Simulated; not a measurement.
**PbSe: a relaxation**

Aim: relax the cell and atoms of PbSe.

Computed with an electronic-structure code (DFT PBE, scalar-relativistic, plane waves, PAW, unless a step's input says otherwise).

## 1. Starting point

The structure is orthorhombic, space group Pnma (No. 62). Conventional cell: a = 13.220 Å, b = 4.456 Å, c = 4.415 Å, α = 90.00°, β = 90.00°, γ = 90.00°. Pb (site symmetry m) is surrounded by 5 Se at 2.88 to 3.27 Å. Se (site symmetry m) is surrounded by 5 Pb at 2.88 to 3.27 Å.

Coordinates:

```xyz
8
Lattice="13.2198 0.0000 0.0000 0.0000 4.4565 0.0000 0.0000 0.0000 4.4152" Properties=species:S:1:pos:R:3 pbc="T T T"
Pb   11.3635    3.3423    4.0191
Pb    4.7536    3.3423    2.6037
Pb    1.8563    1.1141    0.3961
Pb    8.4662    1.1141    1.8115
Se    8.4912    3.3423    4.2022
Se    1.8813    3.3423    2.4206
Se    4.7286    1.1141    0.2130
Se   11.3386    1.1141    1.9946
```

Source of the structure: the Materials Project (structure only).

## 2. Probe: one point at the start

Input file input.yaml:

```yaml
crystal:
  lattice:
    - [13.219818, 0.0, 0.0]
    - [0.0, 4.456451, 0.0]
    - [0.0, 0.0, 4.415184]
  atoms:
    - { symbol: Pb, position: [0.859581, 0.75, 0.910286] }
    - { symbol: Pb, position: [0.359581, 0.75, 0.589714] }
    - { symbol: Pb, position: [0.140419, 0.25, 0.089714] }
    - { symbol: Pb, position: [0.640419, 0.25, 0.410286] }
    - { symbol: Se, position: [0.642306, 0.75, 0.951754] }
    - { symbol: Se, position: [0.142306, 0.75, 0.548246] }
    - { symbol: Se, position: [0.357694, 0.25, 0.048246] }
    - { symbol: Se, position: [0.857694, 0.25, 0.451754] }
basis:
  ecutwfc: 420
kpoints:
  mp_grid: { grid: [2, 4, 4] }
hamiltonian:
  xc: pbe
scf:
  occupations: { method: gaussian, width: 0.1 }
output:
  forces: true
  stress: true
  eigenvalues: true
```

The run is started by

```sh
$ dft run input.yaml --threads 4 --pin off --max-ram 9216MiB --backend cpu --events-out ev --progress --plain --runs-dir out
```

The program printed, shortened:

```text
[...]
SCF converged after 7 iterations
Free energy (F): -69506.081779 eV
[...]
E sigma→0 (E₀):  -69506.081779 eV
Fermi energy:    7.412538 eV
[...]
--- Forces (eV/Å), atoms counted from 1 ---
  atom   1  Pb    -0.10571281     0.00000000    -0.02136553
  atom   2  Pb    -0.10571281    -0.00000000     0.02136553
  atom   3  Pb     0.10571281    -0.00000000     0.02136553
  atom   4  Pb     0.10571281     0.00000000    -0.02136553
  atom   5  Se     0.10594252    -0.00000000    -0.03423422
  atom   6  Se     0.10594252     0.00000000     0.03423422
  atom   7  Se    -0.10594252     0.00000000     0.03423422
  atom   8  Se    -0.10594252    -0.00000000    -0.03423422
[...]
--- Stress (GPa, compression-positive) ---
       -1.608193      -0.000000       0.000000
       -0.000000      -0.442819      -0.000000
        0.000000      -0.000000      -0.391453
  P = ⅓ Tr σ = -0.8142 GPa (-8.142 kbar)
--- Band table (eV; the first three rows and the last of 18) ---
[...]
```

Wall time 5 s (4 threads of AMD EPYC 7R43 (Zen 3), shared host); peak memory 0.91 GiB.

Read-out: pressure -0.8 GPa, largest force 0.11 eV/Å, gap on this mesh 1.33 eV. By this gap the next run takes a mesh of 2×6×6 and a smearing of 0.02 eV.

(Part 1 of 3 ends here.)
